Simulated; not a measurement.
# GaH₃ (triplet): wB97M-V, B2PLYP, RPA-PBE over vertical spin and charge gaps and displaced geometries, cc-pVDZ

Aim: run GaH₃ (triplet) with these functionals over vertical spin and charge gaps and displaced geometries, and hold them against the top wave-function level at the same points.

Method: cc-pVDZ, all electrons in the functionals, frozen cores in the correlation of double hybrids and RPA; program: unnamed code, Gaussian basis.

Plan: wB97M-V, B2PLYP, RPA-PBE, at charge 0, triplet; charge 0, singlet; charge 0, quintet; charge 1, doublet; charge 1, quartet; displaced geometry v1; displaced geometry v2.

25 further runs of the same task are left out: 5 for a known fault of the program, 7 that didn't finish, 13 set aside as unsound or not needed.

## Step 1: What is computed

The geometry is a PBE0/def2-TZVP stationary point (not a proven minimum). No spin-orbit coupling is included. The filled d shell of Ga may be among the frozen orbitals whatever the setting's name suggests; the logs give the count.

4 atoms, charge 0, spin multiplicity 3.

Atoms are counted from 1 here; the program's logs count them from 0.

Bond lengths: Ga1–H2 1.585 Å, Ga1–H3 1.955 Å, Ga1–H4 1.955 Å, H3–H4 0.811 Å. Angles: H2–Ga1–H3 100.5°, H2–Ga1–H4 100.5°, H3–Ga1–H4 23.9°, Ga1–H3–H4 78.0°, Ga1–H4–H3 78.0°.

No dispersion term is added; wB97M-V holds VV10 nonlocal correlation.

The geometry shown and the zero of energy belong to the point charge 0, triplet. The yardstick, FCI, and other wave-function levels (R restricted, U unrestricted, valence and pair active spaces) come from earlier runs.

## Step 2: wB97M-V, charge 0, triplet

The input, in.yaml:

```yaml
crystal:
  periodic: [false, false, false]
  atoms:
    - {symbol: Ga, position_ang: [0.000000, 0.027726, -0.045695]}
    - {symbol: H, position_ang: [0.000000, -1.477599, -0.541473]}
    - {symbol: H, position_ang: [0.405418, -0.220158, 1.851181]}
    - {symbol: H, position_ang: [-0.405418, -0.220158, 1.851181]}
basis:
  gaussian: {orbitals: cc-pVDZ}
magnetization: {spin_polarized: true, initial_magnetization: 2}
hamiltonian: {xc: {name: wB97M-V}}
output: {orbitals: {seedname: orbitals}}
```

On the command line:

```bash
$ dft run in.yaml --threads 1 --pin off --events-out ev --progress --plain --max-ram 2393MiB
```

Log, shortened:

```text
Functional definition: wB97M-V
  name "wB97M-V"
  cite "Mardirossian & Head-Gordon, J. Chem. Phys. 144, 214110 (2016) doi:10.1063/1.4952647"
  cite "Becke, J. Chem. Phys. 107, 8554 (1997) doi:10.1063/1.475007"
  cite "Vydrov & Van Voorhis, J. Chem. Phys. 133, 244103 (2010) doi:10.1063/1.3521275"
  # Of w^i u^j: cxij and so on, Table III.
[...]
  gx(w, u) = 1 - cx + cx01*u + cx10*w
  gss(w, u) = css00 + css04*u^4 + css10*w + css20*w^2 + css43*w^4*u^3
  gos(w, u) = cos00 + cos10*w + (cos20 + cos21*u)*w^2 + (cos60 + cos61*u)*w^6
[...]
      + integral(e_c_pw_mod_opposite_spin*gos(b97_w_opposite, b97_u_opposite)) + vv10(b, c)
452 factors; integrals over basis functions are off by at most 9.1e-4 eV
142 factors; integrals over basis functions are off by at most 7.4e-6 eV
[...]
mean field -52418.91574680 eV, -1926.3596228776 hartree, gradient 4.8e-5 eV, S^2 2.003211; 0 other end points of the search recorded, 0 dependent functions left out
reference -52418.91578210 eV, -1926.3596241751 hartree; 18, 16 occupied and 24, 26 virtual orbitals, 452 factors
Total energy: -52418.91578210 eV, -1926.3596241751 hartree
```

Wall time 2.6 s (1 thread of Intel Xeon 6975P-C, shared host).

From the report: ⟨S²⟩ of the determinant 2.003 (pure triplet: 2.00).

## Step 3: wB97M-V, charge 0, singlet

Changes to in.yaml since step 2:

```diff
@@ -9,3 +9,3 @@
   gaussian: {orbitals: cc-pVDZ}
-magnetization: {spin_polarized: true, initial_magnetization: 2}
+magnetization: {spin_polarized: true, initial_magnetization: 0}
 hamiltonian: {xc: {name: wB97M-V}}
```

Launched as before.

Log, shortened:

```text
Functional definition: wB97M-V
  name "wB97M-V"
  cite "Mardirossian & Head-Gordon, J. Chem. Phys. 144, 214110 (2016) doi:10.1063/1.4952647"
  cite "Becke, J. Chem. Phys. 107, 8554 (1997) doi:10.1063/1.475007"
  cite "Vydrov & Van Voorhis, J. Chem. Phys. 133, 244103 (2010) doi:10.1063/1.3521275"
  # Of w^i u^j: cxij and so on, Table III.
[...]
  gx(w, u) = 1 - cx + cx01*u + cx10*w
  gss(w, u) = css00 + css04*u^4 + css10*w + css20*w^2 + css43*w^4*u^3
  gos(w, u) = cos00 + cos10*w + (cos20 + cos21*u)*w^2 + (cos60 + cos61*u)*w^6
[...]
      + integral(e_c_pw_mod_opposite_spin*gos(b97_w_opposite, b97_u_opposite)) + vv10(b, c)
452 factors; integrals over basis functions are off by at most 9.1e-4 eV
142 factors; integrals over basis functions are off by at most 7.4e-6 eV
[...]
mean field -52420.01133176 eV, -1926.3998848824 hartree, gradient 6.0e-6 eV, S^2 0.000000; 1 other end points of the search recorded, 0 dependent functions left out
reference -52420.01136911 eV, -1926.3998862550 hartree; 17, 17 occupied and 25, 25 virtual orbitals, 452 factors
Total energy: -52420.01136911 eV, -1926.3998862550 hartree
```

Run time: 3.3 s. Hardware: 1 thread of Intel Xeon 6975P-C, shared host.

From the report: ⟨S²⟩ of the determinant 0.000 (pure singlet: 0.00).

From charge 0, triplet: -105.7 kJ/mol.

## Step 4: wB97M-V, charge 0, quintet

Changes to in.yaml since step 3:

```diff
@@ -9,4 +9,4 @@
   gaussian: {orbitals: cc-pVDZ}
-magnetization: {spin_polarized: true, initial_magnetization: 0}
+magnetization: {spin_polarized: true, initial_magnetization: 4}
 hamiltonian: {xc: {name: wB97M-V}}
-output: {orbitals: {seedname: orbitals}}
+output: {forces: true, orbitals: {seedname: orbitals}}
```

Same command.

Log, shortened:

```text
Functional definition: wB97M-V
  name "wB97M-V"
  cite "Mardirossian & Head-Gordon, J. Chem. Phys. 144, 214110 (2016) doi:10.1063/1.4952647"
  cite "Becke, J. Chem. Phys. 107, 8554 (1997) doi:10.1063/1.475007"
  cite "Vydrov & Van Voorhis, J. Chem. Phys. 133, 244103 (2010) doi:10.1063/1.3521275"
  # Of w^i u^j: cxij and so on, Table III.
[...]
  gx(w, u) = 1 - cx + cx01*u + cx10*w
  gss(w, u) = css00 + css04*u^4 + css10*w + css20*w^2 + css43*w^4*u^3
  gos(w, u) = cos00 + cos10*w + (cos20 + cos21*u)*w^2 + (cos60 + cos61*u)*w^6
[...]
      + integral(e_c_pw_mod_opposite_spin*gos(b97_w_opposite, b97_u_opposite)) + vv10(b, c)
452 factors; integrals over basis functions are off by at most 9.1e-4 eV
142 factors; integrals over basis functions are off by at most 7.4e-6 eV
[...]
mean field -52411.24578569 eV, -1926.0777570057 hartree, gradient 5.3e-5 eV, S^2 6.001682; 0 other end points of the search recorded, 0 dependent functions left out
[...]
reference -52411.24582272 eV, -1926.0777583665 hartree; 19, 15 occupied and 23, 27 virtual orbitals, 452 factors
Total energy: -52411.24582272 eV, -1926.0777583665 hartree
Atom 0 at     0.000000     0.027726    -0.045695 Å, force    -0.000000     3.402226    -1.300972 eV/Å
Atom 1 at     0.000000    -1.477599    -0.541473 Å, force     0.000000    -3.074652    -0.974561 eV/Å
Atom 2 at     0.405418    -0.220158     1.851181 Å, force     0.027722    -0.163787     1.137767 eV/Å
Atom 3 at    -0.405418    -0.220158     1.851181 Å, force    -0.027722    -0.163787     1.137767 eV/Å
Dipole moment:    -0.000000    -0.376306     0.340475 e Å
```

Run time: 3.2 s. Hardware: 1 thread of Intel Xeon 6975P-C, shared host.

From the report: ⟨S²⟩ of the determinant 6.002 (pure quintet: 6.00).

From charge 0, triplet: +740.0 kJ/mol.

## Step 5: wB97M-V, charge 1, doublet

Changes to in.yaml since step 4:

```diff
@@ -9,4 +9,5 @@
   gaussian: {orbitals: cc-pVDZ}
-magnetization: {spin_polarized: true, initial_magnetization: 4}
+total_charge: 1
+magnetization: {spin_polarized: true, initial_magnetization: 1}
 hamiltonian: {xc: {name: wB97M-V}}
-output: {forces: true, orbitals: {seedname: orbitals}}
+output: {orbitals: {seedname: orbitals}}
```

Launched as before.

Log, shortened:

```text
Functional definition: wB97M-V
  name "wB97M-V"
  cite "Mardirossian & Head-Gordon, J. Chem. Phys. 144, 214110 (2016) doi:10.1063/1.4952647"
  cite "Becke, J. Chem. Phys. 107, 8554 (1997) doi:10.1063/1.475007"
  cite "Vydrov & Van Voorhis, J. Chem. Phys. 133, 244103 (2010) doi:10.1063/1.3521275"
  # Of w^i u^j: cxij and so on, Table III.
[...]
  gx(w, u) = 1 - cx + cx01*u + cx10*w
  gss(w, u) = css00 + css04*u^4 + css10*w + css20*w^2 + css43*w^4*u^3
  gos(w, u) = cos00 + cos10*w + (cos20 + cos21*u)*w^2 + (cos60 + cos61*u)*w^6
[...]
      + integral(e_c_pw_mod_opposite_spin*gos(b97_w_opposite, b97_u_opposite)) + vv10(b, c)
452 factors; integrals over basis functions are off by at most 9.1e-4 eV
142 factors; integrals over basis functions are off by at most 7.4e-6 eV
[...]
mean field -52412.32340500 eV, -1926.1173587851 hartree, gradient 1.4e-5 eV, S^2 0.756150; 0 other end points of the search recorded, 0 dependent functions left out
reference -52412.32344256 eV, -1926.1173601652 hartree; 17, 16 occupied and 25, 26 virtual orbitals, 452 factors
Total energy: -52412.32344256 eV, -1926.1173601652 hartree
```

Run time: 2.6 s. Hardware: 1 thread of Intel Xeon 6975P-C, shared host.

From the report: ⟨S²⟩ of the determinant 0.756 (pure doublet: 0.75).

From charge 0, triplet: +636.1 kJ/mol.

## Step 6: wB97M-V, charge 1, quartet

Changes to in.yaml since step 5:

```diff
@@ -10,4 +10,4 @@
 total_charge: 1
-magnetization: {spin_polarized: true, initial_magnetization: 1}
+magnetization: {spin_polarized: true, initial_magnetization: 3}
 hamiltonian: {xc: {name: wB97M-V}}
-output: {orbitals: {seedname: orbitals}}
+output: {forces: true, orbitals: {seedname: orbitals}}
```

Launched as before.

Log, shortened:

```text
Functional definition: wB97M-V
  name "wB97M-V"
  cite "Mardirossian & Head-Gordon, J. Chem. Phys. 144, 214110 (2016) doi:10.1063/1.4952647"
  cite "Becke, J. Chem. Phys. 107, 8554 (1997) doi:10.1063/1.475007"
  cite "Vydrov & Van Voorhis, J. Chem. Phys. 133, 244103 (2010) doi:10.1063/1.3521275"
  # Of w^i u^j: cxij and so on, Table III.
[...]
  gx(w, u) = 1 - cx + cx01*u + cx10*w
  gss(w, u) = css00 + css04*u^4 + css10*w + css20*w^2 + css43*w^4*u^3
  gos(w, u) = cos00 + cos10*w + (cos20 + cos21*u)*w^2 + (cos60 + cos61*u)*w^6
[...]
      + integral(e_c_pw_mod_opposite_spin*gos(b97_w_opposite, b97_u_opposite)) + vv10(b, c)
452 factors; integrals over basis functions are off by at most 9.1e-4 eV
142 factors; integrals over basis functions are off by at most 7.4e-6 eV
[...]
mean field -52406.29861416 eV, -1925.8959518053 hartree, gradient 5.1e-5 eV, S^2 3.751800; 0 other end points of the search recorded, 0 dependent functions left out
[...]
reference -52406.29864988 eV, -1925.8959531180 hartree; 18, 15 occupied and 24, 27 virtual orbitals, 452 factors
Total energy: -52406.29864988 eV, -1925.8959531180 hartree
Atom 0 at     0.000000     0.027726    -0.045695 Å, force     0.000000     4.041924     1.767841 eV/Å
Atom 1 at     0.000000    -1.477599    -0.541473 Å, force    -0.000000    -3.784614    -0.755531 eV/Å
Atom 2 at     0.405418    -0.220158     1.851181 Å, force     1.120444    -0.128655    -0.506155 eV/Å
Atom 3 at    -0.405418    -0.220158     1.851181 Å, force    -1.120444    -0.128655    -0.506155 eV/Å
Dipole moment:    -0.000000    -0.422430     0.193430 e Å
```

It took 3.2 s on 1 thread of Intel Xeon 6975P-C, shared host.

From the report: ⟨S²⟩ of the determinant 3.752 (pure quartet: 3.75).

From charge 0, triplet: +1217.4 kJ/mol.

## Step 7: wB97M-V, displaced geometry v1

The input, in.yaml:

```yaml
crystal:
  periodic: [false, false, false]
  atoms:
    - {symbol: Ga, position_ang: [0.000130, 0.027624, -0.044463]}
    - {symbol: H, position_ang: [-0.000704, -1.493844, -0.551395]}
    - {symbol: H, position_ang: [0.452678, -0.177093, 1.798646]}
    - {symbol: H, position_ang: [-0.460935, -0.239907, 1.828449]}
basis:
  gaussian: {orbitals: cc-pVDZ}
magnetization: {spin_polarized: true, initial_magnetization: 2}
hamiltonian: {xc: {name: wB97M-V}}
output: {orbitals: {seedname: orbitals}}
```

Launched as before.

Log, shortened:

```text
Functional definition: wB97M-V
  name "wB97M-V"
  cite "Mardirossian & Head-Gordon, J. Chem. Phys. 144, 214110 (2016) doi:10.1063/1.4952647"
  cite "Becke, J. Chem. Phys. 107, 8554 (1997) doi:10.1063/1.475007"
  cite "Vydrov & Van Voorhis, J. Chem. Phys. 133, 244103 (2010) doi:10.1063/1.3521275"
  # Of w^i u^j: cxij and so on, Table III.
[...]
  gx(w, u) = 1 - cx + cx01*u + cx10*w
  gss(w, u) = css00 + css04*u^4 + css10*w + css20*w^2 + css43*w^4*u^3
  gos(w, u) = cos00 + cos10*w + (cos20 + cos21*u)*w^2 + (cos60 + cos61*u)*w^6
[...]
      + integral(e_c_pw_mod_opposite_spin*gos(b97_w_opposite, b97_u_opposite)) + vv10(b, c)
452 factors; integrals over basis functions are off by at most 8.8e-4 eV
142 factors; integrals over basis functions are off by at most 7.3e-6 eV
[...]
mean field -52418.85836872 eV, -1926.3575142720 hartree, gradient 6.4e-5 eV, S^2 2.003272; 0 other end points of the search recorded, 0 dependent functions left out
reference -52418.85840422 eV, -1926.3575155765 hartree; 18, 16 occupied and 24, 26 virtual orbitals, 452 factors
Total energy: -52418.85840422 eV, -1926.3575155765 hartree
```

Run time: 2.4 s. Hardware: 1 thread of Intel Xeon 6975P-C, shared host.

From the report: ⟨S²⟩ of the determinant 2.003 (pure triplet: 2.00).

From charge 0, triplet: +5.5 kJ/mol.

## Step 8: wB97M-V, displaced geometry v2

The input, in.yaml:

```yaml
crystal:
  periodic: [false, false, false]
  atoms:
    - {symbol: Ga, position_ang: [0.003578, 0.029042, -0.046203]}
    - {symbol: H, position_ang: [-0.161296, -1.467909, -0.530387]}
    - {symbol: H, position_ang: [0.320743, -0.242892, 1.854087]}
    - {symbol: H, position_ang: [-0.406985, -0.298161, 1.872301]}
basis:
  gaussian: {orbitals: cc-pVDZ}
magnetization: {spin_polarized: true, initial_magnetization: 2}
hamiltonian: {xc: {name: wB97M-V}}
output: {forces: true, orbitals: {seedname: orbitals}}
```

Same command.

Log, shortened:

```text
Functional definition: wB97M-V
  name "wB97M-V"
  cite "Mardirossian & Head-Gordon, J. Chem. Phys. 144, 214110 (2016) doi:10.1063/1.4952647"
  cite "Becke, J. Chem. Phys. 107, 8554 (1997) doi:10.1063/1.475007"
  cite "Vydrov & Van Voorhis, J. Chem. Phys. 133, 244103 (2010) doi:10.1063/1.3521275"
  # Of w^i u^j: cxij and so on, Table III.
[...]
  gx(w, u) = 1 - cx + cx01*u + cx10*w
  gss(w, u) = css00 + css04*u^4 + css10*w + css20*w^2 + css43*w^4*u^3
  gos(w, u) = cos00 + cos10*w + (cos20 + cos21*u)*w^2 + (cos60 + cos61*u)*w^6
[...]
      + integral(e_c_pw_mod_opposite_spin*gos(b97_w_opposite, b97_u_opposite)) + vv10(b, c)
450 factors; integrals over basis functions are off by at most 1.2e-3 eV
142 factors; integrals over basis functions are off by at most 7.4e-6 eV
[...]
mean field -52418.80682730 eV, -1926.3556201597 hartree, gradient 5.1e-5 eV, S^2 2.003296; 0 other end points of the search recorded, 0 dependent functions left out
[...]
reference -52418.80686248 eV, -1926.3556214528 hartree; 18, 16 occupied and 24, 26 virtual orbitals, 450 factors
Total energy: -52418.80686248 eV, -1926.3556214528 hartree
Atom 0 at     0.003578     0.029042    -0.046203 Å, force    -0.075807     0.029886    -0.308889 eV/Å
Atom 1 at    -0.161296    -1.467909    -0.530387 Å, force     0.046092     0.016673     0.005234 eV/Å
Atom 2 at     0.320743    -0.242892     1.854087 Å, force     2.558376     0.063633     0.156176 eV/Å
Atom 3 at    -0.406985    -0.298161     1.872301 Å, force    -2.528661    -0.110192     0.147479 eV/Å
Dipole moment:     0.009367     0.029950     0.196568 e Å
```

Run time: 3.1 s. Hardware: 1 thread of Intel Xeon 6975P-C, shared host.

From the report: ⟨S²⟩ of the determinant 2.003 (pure triplet: 2.00).

From charge 0, triplet: +10.5 kJ/mol.

## Step 9: B2PLYP, charge 0, triplet

The input, in.yaml:

```yaml
crystal:
  periodic: [false, false, false]
  atoms:
    - {symbol: Ga, position_ang: [0.000000, 0.027726, -0.045695]}
    - {symbol: H, position_ang: [0.000000, -1.477599, -0.541473]}
    - {symbol: H, position_ang: [0.405418, -0.220158, 1.851181]}
    - {symbol: H, position_ang: [-0.405418, -0.220158, 1.851181]}
basis:
  gaussian: {orbitals: cc-pVDZ}
magnetization: {spin_polarized: true, initial_magnetization: 2}
hamiltonian: {xc: {name: B2PLYP}}
correlation: {electrons: outside_noble_gas}
```

The command is unchanged.

Log, shortened:

```text
Functional definition: B2PLYP
  name "B2PLYP"
  cite "Grimme, J. Chem. Phys. 124, 034108 (2006) doi:10.1063/1.2148954"
  cite "Becke, Phys. Rev. A 38, 3098 (1988) doi:10.1103/PhysRevA.38.3098"
  cite "Lee, Yang & Parr, Phys. Rev. B 37, 785 (1988) doi:10.1103/PhysRevB.37.785"
[...]
452 factors; integrals over basis functions are off by at most 9.1e-4 eV
[...]
mean field -52410.03933986 eV, -1926.0334209393 hartree, gradient 7.9e-6 eV, S^2 2.005575; 0 other end points of the search recorded, 0 dependent functions left out
14 core orbitals not correlated: weight in the atoms' cores, before any rotation towards them, 0.997 or more for the frozen orbitals, at most 0.002 for the correlated occupied ones
reference -52410.03946490 eV, -1926.0334255343 hartree; 4, 2 occupied and 24, 26 virtual orbitals, 452 factors
second order -2.34121594 eV of doubles, -0.00000000 eV of singles
Total energy: -52410.67159320 eV, -1926.0566558210 hartree
```

Wall time 0.72 s (1 thread of Intel Xeon 6975P-C, shared host).

From the report: ⟨S²⟩ of the determinant 2.006 (pure triplet: 2.00).

## Step 10: B2PLYP, charge 0, singlet

Changes to in.yaml since step 9:

```diff
@@ -9,3 +9,3 @@
   gaussian: {orbitals: cc-pVDZ}
-magnetization: {spin_polarized: true, initial_magnetization: 2}
+magnetization: {spin_polarized: true, initial_magnetization: 0}
 hamiltonian: {xc: {name: B2PLYP}}
```

Same command.

Log, shortened:

```text
Functional definition: B2PLYP
  name "B2PLYP"
  cite "Grimme, J. Chem. Phys. 124, 034108 (2006) doi:10.1063/1.2148954"
  cite "Becke, Phys. Rev. A 38, 3098 (1988) doi:10.1103/PhysRevA.38.3098"
  cite "Lee, Yang & Parr, Phys. Rev. B 37, 785 (1988) doi:10.1103/PhysRevB.37.785"
[...]
452 factors; integrals over basis functions are off by at most 9.1e-4 eV
[...]
mean field -52410.94348208 eV, -1926.0666475530 hartree, gradient 8.1e-7 eV, S^2 0.000000; 2 other end points of the search recorded, 0 dependent functions left out
14 core orbitals not correlated: weight in the atoms' cores, before any rotation towards them, 0.997 or more for the frozen orbitals, at most 0.003 for the correlated occupied ones
reference -52410.94360732 eV, -1926.0666521555 hartree; 3, 3 occupied and 25, 25 virtual orbitals, 452 factors
second order -2.79161436 eV of doubles, -0.00000000 eV of singles
Total energy: -52411.69734320 eV, -1926.0943514381 hartree
```

Wall time 1.4 s (1 thread of Intel Xeon 6975P-C, shared host).

From the report: ⟨S²⟩ of the determinant 0.000 (pure singlet: 0.00).

From charge 0, triplet: -99.0 kJ/mol.

## Step 11: B2PLYP, charge 0, quintet

Changes to in.yaml since step 10:

```diff
@@ -9,3 +9,3 @@
   gaussian: {orbitals: cc-pVDZ}
-magnetization: {spin_polarized: true, initial_magnetization: 0}
+magnetization: {spin_polarized: true, initial_magnetization: 4}
 hamiltonian: {xc: {name: B2PLYP}}
```

Launched as before.

Log, shortened:

```text
Functional definition: B2PLYP
  name "B2PLYP"
  cite "Grimme, J. Chem. Phys. 124, 034108 (2006) doi:10.1063/1.2148954"
  cite "Becke, Phys. Rev. A 38, 3098 (1988) doi:10.1103/PhysRevA.38.3098"
  cite "Lee, Yang & Parr, Phys. Rev. B 37, 785 (1988) doi:10.1103/PhysRevB.37.785"
[...]
452 factors; integrals over basis functions are off by at most 9.1e-4 eV
[...]
mean field -52402.67212489 eV, -1925.7626807826 hartree, gradient 1.6e-6 eV, S^2 6.002626; 0 other end points of the search recorded, 0 dependent functions left out
14 core orbitals not correlated: weight in the atoms' cores, before any rotation towards them, 0.991 or more for the frozen orbitals, at most 0.006 for the correlated occupied ones
reference -52402.67225625 eV, -1925.7626856103 hartree; 5, 1 occupied and 23, 27 virtual orbitals, 452 factors
second order -1.62028780 eV of doubles, -0.00000000 eV of singles
Total energy: -52403.10973396 eV, -1925.7787626195 hartree
```

Run time: 0.78 s. Hardware: 1 thread of Intel Xeon 6975P-C, shared host.

From the report: ⟨S²⟩ of the determinant 6.003 (pure quintet: 6.00).

From charge 0, triplet: +729.6 kJ/mol.

## Step 12: B2PLYP, charge 1, doublet

Changes to in.yaml since step 11:

```diff
@@ -9,3 +9,4 @@
   gaussian: {orbitals: cc-pVDZ}
-magnetization: {spin_polarized: true, initial_magnetization: 4}
+total_charge: 1
+magnetization: {spin_polarized: true, initial_magnetization: 1}
 hamiltonian: {xc: {name: B2PLYP}}
```

The command is unchanged.

Log, shortened:

```text
Functional definition: B2PLYP
  name "B2PLYP"
  cite "Grimme, J. Chem. Phys. 124, 034108 (2006) doi:10.1063/1.2148954"
  cite "Becke, Phys. Rev. A 38, 3098 (1988) doi:10.1103/PhysRevA.38.3098"
  cite "Lee, Yang & Parr, Phys. Rev. B 37, 785 (1988) doi:10.1103/PhysRevB.37.785"
[...]
452 factors; integrals over basis functions are off by at most 9.1e-4 eV
[...]
mean field -52403.60729227 eV, -1925.7970475502 hartree, gradient 1.5e-6 eV, S^2 0.761844; 0 other end points of the search recorded, 0 dependent functions left out
14 core orbitals not correlated: weight in the atoms' cores, before any rotation towards them, 0.997 or more for the frozen orbitals, at most 0.002 for the correlated occupied ones
reference -52403.60741469 eV, -1925.7970520491 hartree; 3, 2 occupied and 25, 26 virtual orbitals, 452 factors
second order -1.99732089 eV of doubles, -0.00000000 eV of singles
Total energy: -52404.14669133 eV, -1925.8168701001 hartree
```

It took 0.72 s on 1 thread of Intel Xeon 6975P-C, shared host.

From the report: ⟨S²⟩ of the determinant 0.762 (pure doublet: 0.75).

From charge 0, triplet: +629.6 kJ/mol.

## Step 13: B2PLYP, charge 1, quartet

Changes to in.yaml since step 12:

```diff
@@ -10,3 +10,3 @@
 total_charge: 1
-magnetization: {spin_polarized: true, initial_magnetization: 1}
+magnetization: {spin_polarized: true, initial_magnetization: 3}
 hamiltonian: {xc: {name: B2PLYP}}
```

Launched as before.

Log, shortened:

```text
Functional definition: B2PLYP
  name "B2PLYP"
  cite "Grimme, J. Chem. Phys. 124, 034108 (2006) doi:10.1063/1.2148954"
  cite "Becke, Phys. Rev. A 38, 3098 (1988) doi:10.1103/PhysRevA.38.3098"
  cite "Lee, Yang & Parr, Phys. Rev. B 37, 785 (1988) doi:10.1103/PhysRevB.37.785"
[...]
452 factors; integrals over basis functions are off by at most 9.1e-4 eV
[...]
mean field -52397.92268107 eV, -1925.5881419416 hartree, gradient 2.5e-6 eV, S^2 3.752327; 0 other end points of the search recorded, 0 dependent functions left out
14 core orbitals not correlated: weight in the atoms' cores, before any rotation towards them, 0.993 or more for the frozen orbitals, at most 0.005 for the correlated occupied ones
reference -52397.92280513 eV, -1925.5881465007 hartree; 4, 1 occupied and 24, 27 virtual orbitals, 452 factors
second order -1.36598174 eV of doubles, -0.00000000 eV of singles
Total energy: -52398.29162020 eV, -1925.6017002045 hartree
```

Run time: 0.81 s. Hardware: 1 thread of Intel Xeon 6975P-C, shared host.

From the report: ⟨S²⟩ of the determinant 3.752 (pure quartet: 3.75).

From charge 0, triplet: +1194.5 kJ/mol.

(Continued in part 2 of 2.)
